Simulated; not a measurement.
# Mo: energy landscapes

The task, for Mo: get the zone-centre phonons and trace the energy along mode 4.

The COD entry's cell or inner coordinates are ideal or old and differ from later refinements, so a difference from it is no clean test against experiment.

Method: DFT PBEsol, scalar-relativistic, plane waves, PAW.

### 1 The structure to begin with

Symmetry: Im-3m, No. 229, cubic system. Conventional cell: a = 3.142 Å, b = 3.142 Å, c = 3.142 Å, α = 90.00°, β = 90.00°, γ = 90.00°. Mo (site symmetry m-3m) is surrounded by 8 Mo at 2.72 Å.

As a file:

```
CELL_PARAMETERS angstrom
0.00000 -3.14200 0.00000
-3.14200 0.00000 0.00000
0.00000 0.00000 -3.14200
ATOMIC_POSITIONS crystal
Mo 0.50000 0.50000 0.50000
Mo 0.00000 0.00000 0.00000
```

The cell is taken as given, not relaxed at this level.

### 2 Zero of the scan

The input, input.yaml:

```yaml
crystal:
  lattice:
    - [0.0, -3.142, 0.0]
    - [-3.142, 0.0, 0.0]
    - [0.0, 0.0, -3.142]
  atoms:
    - { symbol: Mo, position: [0.5, 0.5, 0.5] }
    - { symbol: Mo, position: [0.0, 0.0, 0.0] }
basis:
  ecutwfc: 420
kpoints:
  mp_grid: { grid: [16, 16, 16] }
hamiltonian:
  xc: pbesol
scf:
  occupations: { method: gaussian, width: 0.15 }
output:
  forces: true
  stress: true
  eigenvalues: true
```

Run with:

```bash
$ dft run input.yaml --threads 2 --pin off --max-ram 5120MiB --backend cpu --events-out ev --progress --plain --runs-dir out
```

Output, shortened:

```text
Warning: RAYON_NUM_THREADS=2 ignored (pool sized by the plan → 2); use --threads N
[...]
Pseudopotentials: kind: paw
Pseudopotential: Mo, paw, valence charge 14, recommended cutoff 420 eV (normal), Mo.paw
Functional definition: PBEsol
[...]
Crystal: 2 atoms, lattice volume = 31.018 Å³
Basis set: ecut = 420 eV, 619 PW (Γ), exchange–correlation on 48×48×48 points (8 copies of the dense FFT grid, shifted against one another)
Bands: 18, of which v1, the nominal top of the filled ones, is band 14 counted from 1 (13 counted from 0)
Symmetry: 96 space group operations
Space group: Im-3m (ITA 229), of the structure as read, at distance tolerance 3.1e-5 Å
k-points: 165 of 4096
[...]
SCF iter   1: F=—  HF=-9794.944793 eV  |F-HF|=—  |Δ(HF+E_count)|=         —  Δρ=5.96e-3  dr2=7.86e-3  ethr=1.77e-3  ⟨swp⟩=5.1  Hψ=12921  notcnv=0
[...]
SCF iter   6: F=-9794.942002 eV  HF=-9794.942002 eV  |F-HF|=9.09e-12  |Δ(HF+E_count)|=   5.82e-9  Δρ=3.97e-7  dr2=1.52e-11  ethr=6.77e-11  ⟨swp⟩=2.1  Hψ=10039  notcnv=0
[...]
SCF converged after 6 iterations
Free energy (F): -9794.942002 eV
[...]
E sigma→0 (E₀):  -9794.934805 eV
Entropy (-TS):   -0.014395 eV (-7.198 meV/atom)
Fermi energy:    21.171949 eV
[...]
--- Forces (eV/Å), atoms counted from 1 ---
  atom   1  Mo    -0.00000000     0.00000000     0.00000000
  atom   2  Mo    -0.00000000     0.00000000     0.00000000
[...]
--- Stress (GPa, compression-positive) ---
       -3.220745       0.000000       0.000000
       -0.000000      -3.220745       0.000000
        0.000000       0.000000      -3.220745
  P = ⅓ Tr σ = -3.2207 GPa (-32.207 kbar)
--- Band table (eV; the first three rows and the last of 165) ---
  k-point 0: bands = ["-40.0335", "-39.5659", "-14.2891", "-14.2891", "-14.2891", "-13.2948", "-13.2948", "-13.2948", "13.8654", "15.6407", "15.6407", "19.7838", "19.7838", "19.7838", "22.8230", "22.8230", "25.2146", "25.2146"]
[...]
```

Run time: 1.8 s. Hardware: 2 threads of Arm Neoverse V2, shared host; peak memory 0.35 GiB.

The cell is repeated 2 times, 2 atoms in all. Reference values: F = -9794.9420 eV; pressure -3.22 GPa; largest force 0.000 eV/Å; gap on the mesh none (metal).

### 3 Harmonic modes of this cell

Changes to input.yaml since step 2:

```diff
@@ -17,4 +17,8 @@
 output:
-  forces: true
-  stress: true
   eigenvalues: true
+phonons:
+  method: fd
+  supercell: [1, 1, 1]
+  amplitude: 0.02
+  eigenvectors: true
+  dielectric: false
```

Run with:

```bash
$ dft run input.yaml --threads 2 --pin off --max-ram 5120MiB --backend cpu --events-out ev --progress --plain --runs-dir out
```

Output, shortened:

```text
Warning: RAYON_NUM_THREADS=2 ignored (pool sized by the plan → 2); use --threads N
[...]
[... 3 set-up lines as earlier in the session ...]
[...]
Crystal: 2 atoms, lattice volume = 31.018 Å³
Basis set: ecut = 420 eV, 619 PW (Γ), exchange–correlation on 48×48×48 points (8 copies of the dense FFT grid, shifted against one another)
Bands: 18, of which v1, the nominal top of the filled ones, is band 14 counted from 1 (13 counted from 0)
[... 1 set-up line as earlier in the session ...]
k-points: 165 of 4096
[...]
SCF iter   1: F=—  HF=-9794.944793 eV  |F-HF|=—  |Δ(HF+E_count)|=         —  Δρ=5.96e-3  dr2=7.86e-3  ethr=1.77e-3  ⟨swp⟩=5.1  Hψ=12921  notcnv=0
[...]
Symmetry: 8 space group operations
[...]
the harmonic batch is solved at displacements of 0.01 Å and a dr2 threshold of 1.0e-9 eV too, to whose constants those of the typed 0.02 Å and 1.0e-9 eV are held (scf.occupations.method, Limitations)
[...]
WARN: the harmonic batch is taken at displacements of 0.01 Å and a dr2 threshold of 1.0e-9 eV from here on, in place of the typed 0.02 Å and 1.0e-9 eV, a step that its levels, its solves or its constants may not bear out (scf.occupations.method, Limitations); of what is allowed (1 % of a [...]
Entropy (-TS):   -0.014395 eV (-7.198 meV/atom)
Fermi energy:    21.171949 eV
[...]
--- Forces (eV/Å), atoms counted from 1 ---
  atom   1  Mo    -0.00000000    -0.00000000    -0.00000000
  atom   2  Mo    -0.00000000    -0.00000000     0.00000000
[...]
--- Band table (eV; the first three rows and the last of 165) ---
  k-point 0: bands = ["-40.0335", "-39.5659", "-14.2891", "-14.2891", "-14.2891", "-13.2948", "-13.2948", "-13.2948", "13.8654", "15.6407", "15.6407", "19.7838", "19.7838", "19.7838", "22.8230", "22.8230", "25.2146", "25.2146"]
[...]
--- Phonons: 1 displaced member + reference (amplitude 0.005 Å, Σ member SCF iterations 6) ---
  symmetry images taken by strict's conditions (phonons.symmetry_images: auto; settled by no image being taken that strict refuses)
  ASR residual: 1.592e-4 → 0.000e0 eV/Å²; symmetrization residual: 2.665e-15 eV/Å²
  largest component of a force at the reference: 1.7e-29 eV/Å
  ASR residual per site (eV/Å²): 1.59e-4 1.59e-4
  Γ frequencies (cm⁻¹): 0.00 0.00 0.00 156.77 156.77 156.77
  density of states and harmonic sums: on the 20×20×20 q-mesh, interpolated from the force constants of a 1×1×1 supercell (no non-analytic term)
  largest difference from the sums on the solved wave vectors: F 5.87e-1 eV, S 8.46e-4 and C_V 2.58e-4 eV/K
[...]
```

Wall time 30 s (2 threads of Arm Neoverse V2, shared host); peak memory 0.53 GiB.

Wavenumbers in cm⁻¹, from the file of eigenvectors (i: imaginary; no LO–TO term): 1: 0, 2: 0, 3: 0, 4: 157, 5: 157, 6: 157. The cell doubles the primitive one, so its zone centre also holds the primitive cell's point q = (1/2, 1/2, 1/2). Three modes near zero are the rigid translations.

### 4 Next: a frozen normal mode

Mode 4 of the phonon run on this cell, counted from the lowest, is frozen in: each atom moves by x times its row below, so x is the largest displacement.

```
atom     ux     uy      uz
 Mo1  0.000  0.000   1.000
 Mo2  0.000  0.000  -1.000
```

### 5 x = -0.300 Å

The input, input.yaml:

```yaml
crystal:
  lattice:
    - [0.0, -3.142, 0.0]
    - [-3.142, 0.0, 0.0]
    - [0.0, 0.0, -3.142]
  atoms:
    - { symbol: Mo, position: [0.5, 0.5, 0.5954805856] }
    - { symbol: Mo, position: [0.0, 0.0, -0.0954805856] }
basis:
  ecutwfc: 420
kpoints:
  mp_grid: { grid: [16, 16, 16] }
hamiltonian:
  xc: pbesol
scf:
  occupations: { method: gaussian, width: 0.15 }
output:
  forces: true
  stress: true
  eigenvalues: true
```

Run with:

```bash
$ dft run input.yaml --threads 2 --pin off --max-ram 5120MiB --backend cpu --events-out ev --progress --plain --runs-dir out
```

Output, shortened:

```text
Warning: RAYON_NUM_THREADS=2 ignored (pool sized by the plan → 2); use --threads N
[...]
[... 3 set-up lines as earlier in the session ...]
[...]
Crystal: 2 atoms, lattice volume = 31.018 Å³
Basis set: ecut = 420 eV, 619 PW (Γ), exchange–correlation on 48×48×48 points (8 copies of the dense FFT grid, shifted against one another)
Bands: 18, of which v1, the nominal top of the filled ones, is band 14 counted from 1 (13 counted from 0)
Symmetry: 16 space group operations
Space group: P4/nmm (ITA 129), of the structure as read, at distance tolerance 3.1e-5 Å
k-points: 405 of 4096
[...]
SCF iter   1: F=—  HF=-9793.663296 eV  |F-HF|=—  |Δ(HF+E_count)|=         —  Δρ=9.53e-3  dr2=1.57e-2  ethr=1.77e-3  ⟨swp⟩=5.0  Hψ=33185  notcnv=0
[...]
SCF iter   6: F=-9793.658512 eV  HF=-9793.658512 eV  |F-HF|=5.36e-9  |Δ(HF+E_count)|=   1.17e-8  Δρ=4.66e-6  dr2=7.18e-9  ethr=1.87e-10  ⟨swp⟩=2.0  Hψ=26082  notcnv=0
[...]
SCF converged after 6 iterations
Free energy (F): -9793.658512 eV
[...]
E sigma→0 (E₀):  -9793.651444 eV
Entropy (-TS):   -0.014136 eV (-7.068 meV/atom)
Fermi energy:    20.855760 eV
[...]
--- Forces (eV/Å), atoms counted from 1 ---
  atom   1  Mo     0.00000000     0.00000000     4.24298318
  atom   2  Mo     0.00000000     0.00000000    -4.24298318
[...]
--- Stress (GPa, compression-positive) ---
       29.119222       0.000000       0.000000
        0.000000      29.119222       0.000000
        0.000000       0.000000       4.307996
  P = ⅓ Tr σ = 20.8488 GPa (208.488 kbar)
--- Band table (eV; the first three rows and the last of 405) ---
  k-point 0: bands = ["-40.1302", "-39.2737", "-14.7031", "-14.7031", "-13.9787", "-13.4819", "-12.8638", "-12.8638", "14.0659", "14.6788", "16.7822", "18.1621", "20.2210", "20.9619", "20.9619", "23.1537", "23.1537", "24.0450"]
[...]
```

Wall time 4.3 s (2 threads of Arm Neoverse V2, shared host); peak memory 0.44 GiB.

### 6 Variant: ecutwfc 40.4 Ry

Changes to input.yaml since step 5:

```diff
@@ -9,3 +9,3 @@
 basis:
-  ecutwfc: 420
+  ecutwfc: "40.4 Ry"
 kpoints:
@@ -18,3 +18,3 @@
   forces: true
+  eigenvalues: true
   stress: true
-  eigenvalues: true
```

Run with:

```bash
$ dft run input.yaml --threads 2 --pin off --max-ram 5120MiB --backend cpu --events-out ev --progress --plain --runs-dir out
```

Output, shortened:

```text
Warning: RAYON_NUM_THREADS=2 ignored (pool sized by the plan → 2); use --threads N
[...]
[... 3 set-up lines as earlier in the session ...]
[...]
Crystal: 2 atoms, lattice volume = 31.018 Å³
Basis set: ecut = 549.6700021689576 eV, 925 PW (Γ), exchange–correlation on 50×50×50 points (8 copies of the dense FFT grid, shifted against one another)
Bands: 18, of which v1, the nominal top of the filled ones, is band 14 counted from 1 (13 counted from 0)
[... 2 set-up lines as earlier in the session ...]
k-points: 405 of 4096
[...]
SCF iter   1: F=—  HF=-9793.664852 eV  |F-HF|=—  |Δ(HF+E_count)|=         —  Δρ=9.52e-3  dr2=1.57e-2  ethr=1.77e-3  ⟨swp⟩=5.0  Hψ=33413  notcnv=0
[...]
SCF iter   6: F=-9793.660079 eV  HF=-9793.660079 eV  |F-HF|=5.10e-9  |Δ(HF+E_count)|=   1.51e-8  Δρ=4.75e-6  dr2=7.06e-9  ethr=2.20e-10  ⟨swp⟩=2.3  Hψ=26167  notcnv=0
[...]
SCF converged after 6 iterations
Free energy (F): -9793.660079 eV
[...]
E sigma→0 (E₀):  -9793.653011 eV
Entropy (-TS):   -0.014136 eV (-7.068 meV/atom)
Fermi energy:    20.855603 eV
[...]
--- Forces (eV/Å), atoms counted from 1 ---
  atom   1  Mo     0.00000000     0.00000000     4.24264117
  atom   2  Mo     0.00000000     0.00000000    -4.24264117
[...]
--- Stress (GPa, compression-positive) ---
       29.103950       0.000000       0.000000
        0.000000      29.103950       0.000000
        0.000000       0.000000       4.296735
  P = ⅓ Tr σ = 20.8349 GPa (208.349 kbar)
--- Band table (eV; the first three rows and the last of 405) ---
  k-point 0: bands = ["-40.1317", "-39.2753", "-14.7035", "-14.7035", "-13.9793", "-13.4825", "-12.8644", "-12.8644", "14.0654", "14.6789", "16.7821", "18.1620", "20.2210", "20.9617", "20.9617", "23.1536", "23.1536", "24.0450"]
[...]
```

It took 6.8 s on 2 threads of Arm Neoverse V2, shared host; peak memory 0.51 GiB.

| run | ending | energy change | pressure (GPa) | gap (eV) | force (eV/Å) | cycles | time |
| --- | --- | --- | --- | --- | --- | --- | --- |
| step 5 | converged | 0 | 20.8 | 0.00 | 4.24 | 6 | 4.3 s |
| variant | converged | -0.8 meV/atom | 20.8 | 0.00 | 4.24 | 6 | 6.8 s |

Changing the cutoff moves the energy by -0.8 meV/atom. More plane waves (549.67 against 420 eV) lower the energy, so the reference carries at least that much basis error. Cost: 6.8 s against 4.3 s.

### 7 x = 0.225 Å

Changes to input.yaml since step 5:

```diff
@@ -6,4 +6,4 @@
   atoms:
-    - { symbol: Mo, position: [0.5, 0.5, 0.5954805856] }
-    - { symbol: Mo, position: [0.0, 0.0, -0.0954805856] }
+    - { symbol: Mo, position: [0.5, 0.5, 0.4283895608] }
+    - { symbol: Mo, position: [0.0, 0.0, 0.0716104392] }
 basis:
```

Run with:

```bash
$ dft run input.yaml --threads 2 --pin off --max-ram 5120MiB --backend cpu --events-out ev --progress --plain --runs-dir out
```

Output, shortened:

```text
Warning: RAYON_NUM_THREADS=2 ignored (pool sized by the plan → 2); use --threads N
[...]
[... 3 set-up lines as earlier in the session ...]
[...]
Crystal: 2 atoms, lattice volume = 31.018 Å³
Basis set: ecut = 420 eV, 619 PW (Γ), exchange–correlation on 48×48×48 points (8 copies of the dense FFT grid, shifted against one another)
Bands: 18, of which v1, the nominal top of the filled ones, is band 14 counted from 1 (13 counted from 0)
[... 2 set-up lines as earlier in the session ...]
k-points: 405 of 4096
[...]
SCF iter   1: F=—  HF=-9794.215027 eV  |F-HF|=—  |Δ(HF+E_count)|=         —  Δρ=7.29e-3  dr2=9.29e-3  ethr=1.77e-3  ⟨swp⟩=5.1  Hψ=32850  notcnv=0
[...]
SCF iter   6: F=-9794.212044 eV  HF=-9794.212044 eV  |F-HF|=2.32e-9  |Δ(HF+E_count)|=   2.43e-8  Δρ=3.87e-6  dr2=4.11e-9  ethr=3.00e-10  ⟨swp⟩=2.3  Hψ=26236  notcnv=0
[...]
SCF converged after 6 iterations
Free energy (F): -9794.212044 eV
[...]
E sigma→0 (E₀):  -9794.203936 eV
Entropy (-TS):   -0.016215 eV (-8.107 meV/atom)
Fermi energy:    20.843478 eV
[...]
--- Forces (eV/Å), atoms counted from 1 ---
  atom   1  Mo     0.00000000     0.00000000    -3.25824902
  atom   2  Mo     0.00000000     0.00000000     3.25824902
[...]
--- Stress (GPa, compression-positive) ---
       14.906392       0.000000       0.000000
        0.000000      14.906392       0.000000
        0.000000       0.000000       3.500652
  P = ⅓ Tr σ = 11.1045 GPa (111.045 kbar)
--- Band table (eV; the first three rows and the last of 405) ---
  k-point 0: bands = ["-40.0543", "-39.3617", "-14.4948", "-14.4948", "-14.0927", "-13.3684", "-13.0126", "-13.0126", "13.9858", "15.0767", "16.2674", "18.8399", "20.4504", "20.4504", "21.1584", "23.5317", "23.9738", "23.9738"]
[...]
```

Run time: 4.2 s. Hardware: 2 threads of Arm Neoverse V2, shared host; peak memory 0.44 GiB.

### 8 Changing settings: dr2_threshold 1.0e-06

Changes to input.yaml since step 7:

```diff
@@ -16,5 +16,6 @@
   occupations: { method: gaussian, width: 0.15 }
+  convergence: { dr2_threshold: 1.0e-06 }
 output:
   forces: true
+  eigenvalues: true
   stress: true
-  eigenvalues: true
```

Run with:

```bash
$ dft run input.yaml --threads 2 --pin off --max-ram 5120MiB --backend cpu --events-out ev --progress --plain --runs-dir out
```

Output, shortened:

```text
Warning: scf.convergence.dr2_threshold = 1e-6 eV is looser than this run's default, which is 1e-7 eV or tighter. The error in the forces grows as the threshold's square root, so leave the key out unless less accurate forces are enough
Warning: output.stress: scf.convergence.dr2_threshold = 1e-6 eV is looser than the 2e-10 eV advised for a printed stress (1e-10 eV for each atom of the cell: 2). What an SCF threshold leaves in a stress goes as its square root, and in the free energy as the threshold itself, and one [...]
Warning: RAYON_NUM_THREADS=2 ignored (pool sized by the plan → 2); use --threads N
[...]
[... 3 set-up lines as earlier in the session ...]
[...]
Crystal: 2 atoms, lattice volume = 31.018 Å³
Basis set: ecut = 420 eV, 619 PW (Γ), exchange–correlation on 48×48×48 points (8 copies of the dense FFT grid, shifted against one another)
Bands: 18, of which v1, the nominal top of the filled ones, is band 14 counted from 1 (13 counted from 0)
[... 2 set-up lines as earlier in the session ...]
k-points: 405 of 4096
[...]
SCF iter   1: F=—  HF=-9794.215027 eV  |F-HF|=—  |Δ(HF+E_count)|=         —  Δρ=7.29e-3  dr2=9.29e-3  ethr=1.77e-3  ⟨swp⟩=5.1  Hψ=32850  notcnv=0
[...]
SCF iter   6: F=-9794.212044 eV  HF=-9794.212044 eV  |F-HF|=2.32e-9  |Δ(HF+E_count)|=   2.43e-8  Δρ=3.87e-6  dr2=4.11e-9  ethr=3.00e-10  ⟨swp⟩=2.1  Hψ=25976  notcnv=0
[...]
SCF converged after 6 iterations
Free energy (F): -9794.212044 eV
[...]
E sigma→0 (E₀):  -9794.203936 eV
Entropy (-TS):   -0.016215 eV (-8.107 meV/atom)
Fermi energy:    20.843478 eV
[...]
--- Forces (eV/Å), atoms counted from 1 ---
  atom   1  Mo     0.00000000     0.00000000    -3.25824824
  atom   2  Mo     0.00000000     0.00000000     3.25824824
[...]
--- Stress (GPa, compression-positive) ---
       14.906394       0.000000       0.000000
        0.000000      14.906394       0.000000
        0.000000       0.000000       3.500653
  P = ⅓ Tr σ = 11.1045 GPa (111.045 kbar)
--- Band table (eV; the first three rows and the last of 405) ---
  k-point 0: bands = ["-40.0543", "-39.3617", "-14.4948", "-14.4948", "-14.0927", "-13.3684", "-13.0126", "-13.0126", "13.9858", "15.0767", "16.2674", "18.8399", "20.4504", "20.4504", "21.1584", "23.5317", "23.9738", "23.9738"]
[...]
```

Run time: 4.7 s. Hardware: 2 threads of Arm Neoverse V2, shared host; peak memory 0.45 GiB.

| run | ending | energy change | pressure (GPa) | gap (eV) | force (eV/Å) | cycles | time |
| --- | --- | --- | --- | --- | --- | --- | --- |
| step 7 | converged | 0 | 11.1 | 0.00 | 3.26 | 6 | 4.2 s |
| variant | converged | 0.0 meV/atom | 11.1 | 0.00 | 3.26 | 6 | 4.7 s |

Energy and cycle count are those of the reference, so the change (convergence setting) left the result and the number of cycles as they were.

### 9 x = -0.150 Å

Changes to input.yaml since step 7:

```diff
@@ -6,4 +6,4 @@
   atoms:
-    - { symbol: Mo, position: [0.5, 0.5, 0.4283895608] }
-    - { symbol: Mo, position: [0.0, 0.0, 0.0716104392] }
+    - { symbol: Mo, position: [0.5, 0.5, 0.5477402928] }
+    - { symbol: Mo, position: [0.0, 0.0, -0.0477402928] }
 basis:
```

Run with:

```bash
$ dft run input.yaml --threads 2 --pin off --max-ram 5120MiB --backend cpu --events-out ev --progress --plain --runs-dir out
```

Output, shortened:

```text
Warning: RAYON_NUM_THREADS=2 ignored (pool sized by the plan → 2); use --threads N
[...]
[... 3 set-up lines as earlier in the session ...]
[...]
Crystal: 2 atoms, lattice volume = 31.018 Å³
Basis set: ecut = 420 eV, 619 PW (Γ), exchange–correlation on 48×48×48 points (8 copies of the dense FFT grid, shifted against one another)
Bands: 18, of which v1, the nominal top of the filled ones, is band 14 counted from 1 (13 counted from 0)
[... 2 set-up lines as earlier in the session ...]
k-points: 405 of 4096
[...]
SCF iter   1: F=—  HF=-9794.637331 eV  |F-HF|=—  |Δ(HF+E_count)|=         —  Δρ=5.74e-3  dr2=6.09e-3  ethr=1.77e-3  ⟨swp⟩=5.1  Hψ=32407  notcnv=0
[...]
SCF iter   6: F=-9794.635095 eV  HF=-9794.635095 eV  |F-HF|=4.69e-10  |Δ(HF+E_count)|=   3.00e-9  Δρ=2.01e-6  dr2=7.25e-10  ethr=5.06e-11  ⟨swp⟩=1.9  Hψ=22791  notcnv=0
[...]
SCF converged after 6 iterations
Free energy (F): -9794.635095 eV
[...]
E sigma→0 (E₀):  -9794.629120 eV
Entropy (-TS):   -0.011950 eV (-5.975 meV/atom)
Fermi energy:    20.935039 eV
[...]
--- Forces (eV/Å), atoms counted from 1 ---
  atom   1  Mo     0.00000000     0.00000000     2.28377113
  atom   2  Mo     0.00000000     0.00000000    -2.28377113
[...]
--- Stress (GPa, compression-positive) ---
        4.026541       0.000000       0.000000
        0.000000       4.026541       0.000000
        0.000000       0.000000       1.539319
  P = ⅓ Tr σ = 3.1975 GPa (31.975 kbar)
--- Band table (eV; the first three rows and the last of 405) ---
  k-point 0: bands = ["-40.0226", "-39.4531", "-14.3606", "-14.3606", "-14.1915", "-13.3129", "-13.1457", "-13.1457", "13.9213", "15.3863", "15.9123", "19.3623", "20.0850", "20.0850", "21.9832", "23.1518", "24.6361", "24.6361"]
[...]
```

It took 4.2 s on 2 threads of Arm Neoverse V2, shared host; peak memory 0.44 GiB.

### 10 Point x = 0.075 Å

Changes to input.yaml since step 9:

```diff
@@ -6,4 +6,4 @@
   atoms:
-    - { symbol: Mo, position: [0.5, 0.5, 0.5477402928] }
-    - { symbol: Mo, position: [0.0, 0.0, -0.0477402928] }
+    - { symbol: Mo, position: [0.5, 0.5, 0.4761298536] }
+    - { symbol: Mo, position: [0.0, 0.0, 0.0238701464] }
 basis:
```

Run with:

```bash
$ dft run input.yaml --threads 2 --pin off --max-ram 5120MiB --backend cpu --events-out ev --progress --plain --runs-dir out
```

Output, shortened:

```text
Warning: RAYON_NUM_THREADS=2 ignored (pool sized by the plan → 2); use --threads N
[...]
[... 3 set-up lines as earlier in the session ...]
[...]
Crystal: 2 atoms, lattice volume = 31.018 Å³
Basis set: ecut = 420 eV, 619 PW (Γ), exchange–correlation on 48×48×48 points (8 copies of the dense FFT grid, shifted against one another)
Bands: 18, of which v1, the nominal top of the filled ones, is band 14 counted from 1 (13 counted from 0)
[... 2 set-up lines as earlier in the session ...]
k-points: 405 of 4096
[...]
SCF iter   1: F=—  HF=-9794.880086 eV  |F-HF|=—  |Δ(HF+E_count)|=         —  Δρ=5.38e-3  dr2=5.94e-3  ethr=1.77e-3  ⟨swp⟩=5.1  Hψ=32104  notcnv=0
[...]
SCF iter   6: F=-9794.877992 eV  HF=-9794.877992 eV  |F-HF|=8.69e-10  |Δ(HF+E_count)|=   7.21e-8  Δρ=4.83e-6  dr2=4.30e-9  ethr=2.03e-10  ⟨swp⟩=2.1  Hψ=26356  notcnv=0
[...]
SCF converged after 6 iterations
Free energy (F): -9794.877992 eV
[...]
E sigma→0 (E₀):  -9794.871659 eV
Entropy (-TS):   -0.012666 eV (-6.333 meV/atom)
Fermi energy:    21.061218 eV
[...]
--- Forces (eV/Å), atoms counted from 1 ---
  atom   1  Mo     0.00000000     0.00000000    -0.95576079
  atom   2  Mo     0.00000000     0.00000000     0.95576079
[...]
--- Stress (GPa, compression-positive) ---
       -1.728136       0.000000       0.000000
        0.000000      -1.728136       0.000000
        0.000000       0.000000      -1.700542
  P = ⅓ Tr σ = -1.7189 GPa (-17.189 kbar)
--- Band table (eV; the first three rows and the last of 405) ---
  k-point 0: bands = ["-40.0226", "-39.5292", "-14.2985", "-14.2985", "-14.2600", "-13.2936", "-13.2484", "-13.2484", "13.8797", "15.5787", "15.7079", "19.6827", "19.8625", "19.8625", "22.5924", "22.9106", "25.0689", "25.0689"]
[...]
```

Wall time 4.4 s (2 threads of Arm Neoverse V2, shared host); peak memory 0.44 GiB.

(Continued in part 2 of 2.)
